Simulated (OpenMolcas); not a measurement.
# Ir⁵⁺ among point charges: CASSCF and CASPT2 levels and susceptibility

Aim: the splitting of the states of Ir⁵⁺ in the field of 6 point charges, its lowest levels with spin-orbit coupling and its magnetic susceptibility.

The numbers are computed with OpenMolcas 26.06 (state-averaged CASSCF and CASPT2, spin-orbit coupling by RASSI with atomic mean-field integrals), except any that are marked as measured or tabulated.

**1. Starting point**

| Item | Value |
| --- | --- |
| Species | Ir⁵⁺ (iridium, Z = 77, 72 electrons) |
| Basis | ANO-RCC-VDZP [7s6p4d2f], 59 functions |
| Scalar Hamiltonian | DKH2, point nucleus |
| Inactive shells | 1s 2s 2p 3s 3p 3d 4s 4p 4d 4f 5s 5p |
| Active space | 4 electrons in 5 orbitals (5d) |
| Some configurations of this space | 5d4 |
| Orbitals | optimised for each spin and parity, averaged over all roots |

Outer shells as boxes (Hund's rule):

5d4
```
5d [↑ ][↑ ][↑ ][↑ ][  ]
```

The ion sits among 6 point charges of -1.36 e arranged as an octahedron (Oh), 2.21 Å from the ion.

The work runs as a chain of OpenMolcas steps in one folder; each step below is one input file. Labels, J, g values, rates, χT and fits are worked out afterwards by a script from the matrices that RASSI stores. The input lists half of the charges; inversion (Group=XYZ) makes the rest.

**2. One- and two-electron integrals**

a.inp reads:

```
&GATEWAY
Coord
1

Ir 0.0 0.0 0.0
Basis=ANO-RCC-VDZP
Group=XYZ
NoMove
AngMom=0.0 0.0 0.0
AMFI
XField
3 Angstrom 0
2.210000 0.000000 0.000000 -1.360000
0.000000 2.210000 0.000000 -1.360000
0.000000 0.000000 2.210000 -1.360000
&SEWARD
```

Command:

```
$ OMP_NUM_THREADS=1 MOLCAS_MEM=1689 MOLCAS_PROJECT=a pymolcas a.inp > a.log
```

Log:

```text
Basis set label: IR.ANO-RCC...7S6P4D2F.

      Electronic valence basis set:
      ------------------
      Associated Effective Charge  77.000000 au
      Associated Actual Charge     77.000000 au
      Nuclear Model: Point charge

      Shell  nPrim  nBasis  Cartesian Spherical Contaminant
         s      24       7        X
         p      21       6        X
         d      15       4                 X
         f      11       2                 X
                  Relativistic Douglas-Kroll-Hess integrals:
                    - DKH order of Hamiltonian: 2
                    - DKH order of Properties : 0
                  Atomic mean-field integrals
```

**3. Reference wave functions, quintets of even parity, 5 roots**

a.inp reads:

```
&RASSCF
FileOrb=start.orb
Symmetry=1
Spin=5
nActEl=4 0 0
Inactive=15 19
Ras2=5 0
CIRoot=5 5 1
SDav=5
CIMx=300
Iter=120 100
PrWF=0.3
OrbListing=Nothing
MaxOrb=0
>>> COPY $Project.JobIph JOB001
```

start.orb holds the contracted functions of the basis, ordered by shell, or the orbitals of the step before.

Log (excerpt; [...] marks lines left out):

```text
[...]
      Number of active orbitals                  5
[...]
      Spin quantum number                      2.0
[...]
      Active orbitals                            5   0
[...]
      Number of CSFs                             5
      Number of root(s) required                 5
[...]
      Convergence after  7 iterations
[...]
      Natural orbitals and occupation numbers for root  1
      sym 1:   1.000000   1.000000  -0.000000   1.000000   1.000000
      Natural orbitals and occupation numbers for root  2
      sym 1:   1.000000   1.000000   1.000000   1.000000   0.000000
      Natural orbitals and occupation numbers for root  3
      sym 1:   1.000000   0.000000   1.000000   1.000000   1.000000
::    RASSCF root number  1 Total energy: -17814.94624962
::    RASSCF root number  2 Total energy: -17814.94624962
::    RASSCF root number  3 Total energy: -17814.93095046
::    RASSCF root number  4 Total energy: -17814.93095046
::    RASSCF root number  5 Total energy: -17814.93095046
```

**4. Reference wave functions, triplets of even parity, 45 roots**

a.inp reads:

```
&RASSCF
FileOrb=start.orb
Symmetry=1
Spin=3
nActEl=4 0 0
Inactive=15 19
Ras2=5 0
CIRoot=45 45 1
SDav=45
CIMx=300
Iter=120 100
PrWF=0.3
OrbListing=Nothing
MaxOrb=0
>>> COPY $Project.JobIph JOB002
```

Command:

```
$ OMP_NUM_THREADS=1 MOLCAS_MEM=1689 MOLCAS_PROJECT=a pymolcas a.inp > a.log
```

Log (excerpt; [...] marks lines left out):

```text
[...]
      Number of active orbitals                  5
[...]
      Spin quantum number                      1.0
[...]
      Active orbitals                            5   0
[...]
      Number of CSFs                            45
      Number of root(s) required                45
[...]
      Convergence after  7 iterations
[...]
      Natural orbitals and occupation numbers for root  1
      sym 1:   1.699470   0.108757   0.198061   1.008253   0.985459
      Natural orbitals and occupation numbers for root  2
      sym 1:   1.707760   0.992951   0.999797   0.162820   0.136672
      Natural orbitals and occupation numbers for root  3
      sym 1:   1.702904   0.980430   1.012469   0.190814   0.113383
::    RASSCF root number  1 Total energy: -17814.86423975
::    RASSCF root number  2 Total energy: -17814.86423975
::    RASSCF root number  3 Total energy: -17814.86423975
[...]
::    RASSCF root number 27 Total energy: -17814.81981488
::    RASSCF root number 28 Total energy: -17814.81678301
::    RASSCF root number 29 Total energy: -17814.81678301
::    RASSCF root number 30 Total energy: -17814.81678301
```

**5. Reference wave functions, singlets of even parity, 50 roots**

a.inp reads:

```
&RASSCF
FileOrb=start.orb
Symmetry=1
Spin=1
nActEl=4 0 0
Inactive=15 19
Ras2=5 0
CIRoot=50 50 1
SDav=50
CIMx=300
Iter=120 100
PrWF=0.3
OrbListing=Nothing
MaxOrb=0
>>> COPY $Project.JobIph JOB003
```

Log (excerpt; [...] marks lines left out):

```text
[...]
      Number of active orbitals                  5
[...]
      Spin quantum number                      0.0
[...]
      Active orbitals                            5   0
[...]
      Number of CSFs                            50
      Number of root(s) required                50
[...]
      Convergence after  7 iterations
[...]
      Natural orbitals and occupation numbers for root  1
      sym 1:   1.697234   0.193399   0.115919   0.826002   1.167446
      Natural orbitals and occupation numbers for root  2
      sym 1:   1.672352   0.760197   1.254442   0.195439   0.117569
      Natural orbitals and occupation numbers for root  3
      sym 1:   1.672220   0.124607   0.178577   1.293578   0.731018
::    RASSCF root number  1 Total energy: -17814.81951014
::    RASSCF root number  2 Total energy: -17814.81951014
::    RASSCF root number  3 Total energy: -17814.81951014
[...]
::    RASSCF root number 27 Total energy: -17814.75785130
::    RASSCF root number 28 Total energy: -17814.75785130
::    RASSCF root number 29 Total energy: -17814.74128911
::    RASSCF root number 30 Total energy: -17814.74128911
```

**6. RASSI: spin-orbit coupling between the states**

a.inp reads:

```
&RASSI
NrOfJobIphs=3 5 45 50
1 2 3 4 5
1 2 3 4 5 6 7 8 9 10 11 12 13 14 15 16 17 18 19 20 21 22 23 24 25 26 27
28 29 30 31 32 33 34 35 36 37 38 39 40 41 42 43 44 45
1 2 3 4 5 6 7 8 9 10 11 12 13 14 15 16 17 18 19 20 21 22 23 24 25 26 27
28 29 30 31 32 33 34 35 36 37 38 39 40 41 42 43 44 45 46 47 48 49 50
IphNames
JOB001
JOB002
JOB003
EJob
SpinOrbit
DIPRint=1.0
SOCoupling=1000.0
Subsets=2
Property=9
'ANGMOM' 1 'ANGMOM' 2 'ANGMOM' 3 'MLTPL  1' 1 'MLTPL  1' 2 'MLTPL  1' 3
'AMFI' 1 'AMFI' 2 'AMFI' 3
SOProperty=3
'ANGMOM' 1 'ANGMOM' 2 'ANGMOM' 3
```

Log (excerpt; [...] marks lines left out):

```text
SPIN-FREE ENERGIES:
  (Shifted by EMIN (a.u.) =     -17814.9462496230)
 SF State       Relative EMIN(au)   Rel lowest level(eV)    D:o, cm**(-1)      L_eff
     1             0.0000000000        0.0000000000              0.0000         2.0
     2             0.0000000000        0.0000000000              0.0000         2.0
     3             0.0152991663        0.4163115243           3357.7789         2.0
     4             0.0152991663        0.4163115243           3357.7789         2.0
     5             0.0152991663        0.4163115243           3357.7789         2.0
     6             0.0820098718        2.2316022967          17999.0864         4.5
     7             0.0820098718        2.2316022967          17999.0864         4.5
     8             0.0820098718        2.2316022967          17999.0864         4.5
     9             0.0905358746        2.4636066517          19870.3277         5.0
    10             0.0905358746        2.4636066517          19870.3277         5.0
[...]
Eigenvalues of complex Hamiltonian:
   -----------------------------------
  (Shifted by EMIN (a.u.) =     -17814.9462496230)
 SO State       Relative EMIN(au)   Rel lowest level(eV)    D:o, cm**(-1)     J-value
     1            -0.0709804314        0.0000000000              0.0000         0.2
     2            -0.0459291746        0.6816794261           5498.1154         1.0
     3            -0.0459291746        0.6816794262           5498.1154         0.9
     4            -0.0459291746        0.6816794262           5498.1154         0.8
     5            -0.0266695593        1.2057602559           9725.1123         1.9
     6            -0.0266695593        1.2057602559           9725.1123         1.3
     7            -0.0230815520        1.3033949091          10512.5889         1.8
     8            -0.0230815520        1.3033949091          10512.5889         1.7
     9            -0.0230815520        1.3033949091          10512.5889         1.6
    10            -0.0128303430        1.5823445147          12762.4692         2.4
    11            -0.0053809618        1.7850525057          14397.4194         2.3
[...]
```

Time for these steps: 26 s (1 thread, shared host).

Spin-free states, with their symmetry labels:

| state | degeneracy | E (cm-1) | free-ion L (%) |
| --- | --- | --- | --- |
| 5E | 2 | 0 | D (100) |
| 5T2 | 3 | 3358 | D (100) |
| 3T1 | 3 | 17999 | H (72) |
| 3E | 2 | 19870 | H (97) |
| 3T1 | 3 | 21140 | H (48) |
| 3T2 | 3 | 21205 | H (70) |
| 3A2 | 1 | 22852 | F (100) |
| 3T1 | 3 | 23683 | H (61) |
| 3A1 | 1 | 24042 | G (100) |
| 3T2 | 3 | 24664 | F (61) |
| 3E | 2 | 25711 | G (93) |
| 3T1 | 3 | 26218 | G (68) |
| 3T1 | 3 | 27749 | F (44) |
| 1T2 | 3 | 27816 | I (65) |
| 1E | 2 | 27894 | I (89) |
| 3T2 | 3 | 28415 | G (87) |
| 1A2 | 1 | 29647 | I (99) |
| 1T2 | 3 | 30289 | I (50) |
| 1A1 | 1 | 30434 | I (52) |
| 1T1 | 3 | 30962 | I (62) |
| 3E | 2 | 31956 | D (95) |
| 1T2 | 3 | 32926 | I (82) |
| 3T2 | 3 | 33370 | D (97) |
| 1E | 2 | 33787 | G (91) |

With spin-orbit coupling:

```json
{"E (cm-1)": "0.0", "Degeneracy": "1", "Label": "A1", "2S+1": "5"}
{"E (cm-1)": "5498", "Degeneracy": "3", "Label": "T1", "2S+1": "5"}
{"E (cm-1)": "9725", "Degeneracy": "2", "Label": "E", "2S+1": "5"}
{"E (cm-1)": "10513", "Degeneracy": "3", "Label": "T2", "2S+1": "5"}
{"E (cm-1)": "12762", "Degeneracy": "1", "Label": "A2", "2S+1": "5"}
{"E (cm-1)": "14397", "Degeneracy": "3", "Label": "T2", "2S+1": "5"}
{"E (cm-1)": "15132", "Degeneracy": "3", "Label": "T1", "2S+1": "5"}
{"E (cm-1)": "16719", "Degeneracy": "1", "Label": "A1", "2S+1": "5"}
{"E (cm-1)": "17040", "Degeneracy": "2", "Label": "E", "2S+1": "5"}
{"E (cm-1)": "17075", "Degeneracy": "3", "Label": "T1", "2S+1": "5"}
{"E (cm-1)": "17371", "Degeneracy": "3", "Label": "T2", "2S+1": "5"}
{"E (cm-1)": "23164", "Degeneracy": "1", "Label": "A1", "2S+1": "3"}
{"E (cm-1)": "25268", "Degeneracy": "3", "Label": "T2", "2S+1": "3"}
{"E (cm-1)": "25854", "Degeneracy": "2", "Label": "E", "2S+1": "3"}
{"E (cm-1)": "26640", "Degeneracy": "3", "Label": "T1", "2S+1": "3"}
{"E (cm-1)": "28810", "Degeneracy": "1", "Label": "A1", "2S+1": "3"}
{"E (cm-1)": "29129", "Degeneracy": "3", "Label": "T1", "2S+1": "3"}
{"E (cm-1)": "31318", "Degeneracy": "3", "Label": "T2", "2S+1": "3"}
{"E (cm-1)": "31640", "Degeneracy": "3", "Label": "T2", "2S+1": "3"}
{"E (cm-1)": "31961", "Degeneracy": "2", "Label": "E", "2S+1": "3"}
{"E (cm-1)": "32096", "Degeneracy": "3", "Label": "T1", "2S+1": "3"}
{"E (cm-1)": "33054", "Degeneracy": "3", "Label": "T1", "2S+1": "3"}
{"E (cm-1)": "33687", "Degeneracy": "2", "Label": "E", "2S+1": "3"}
{"E (cm-1)": "33794", "Degeneracy": "1", "Label": "A2", "2S+1": "3"}
```

The table of states holds 24 of 43 computed; the rest, higher up, is left out.

Powder χT (cm³ K/mol): 0.00 at 2 K, 0.00 at 5 K, 0.00 at 10 K, 0.00 at 20 K, 0.01 at 50 K, 0.02 at 100 K, 0.02 at 150 K, 0.03 at 200 K, 0.04 at 250 K, 0.05 at 300 K.

A ligand-field fit to the states below 45000 cm-1 gives 10Dq = 3496 cm-1, B = 939 cm-1 and C = 3912 cm-1 (C/B = 4.17), with a deviation of 35 cm-1.

(Part 1 of 2 ends here.)

Time and hardware: of two timed runs behind this, the shorter took 8.3 s of wall time and the longer 26 s, on one thread (processor not recorded).
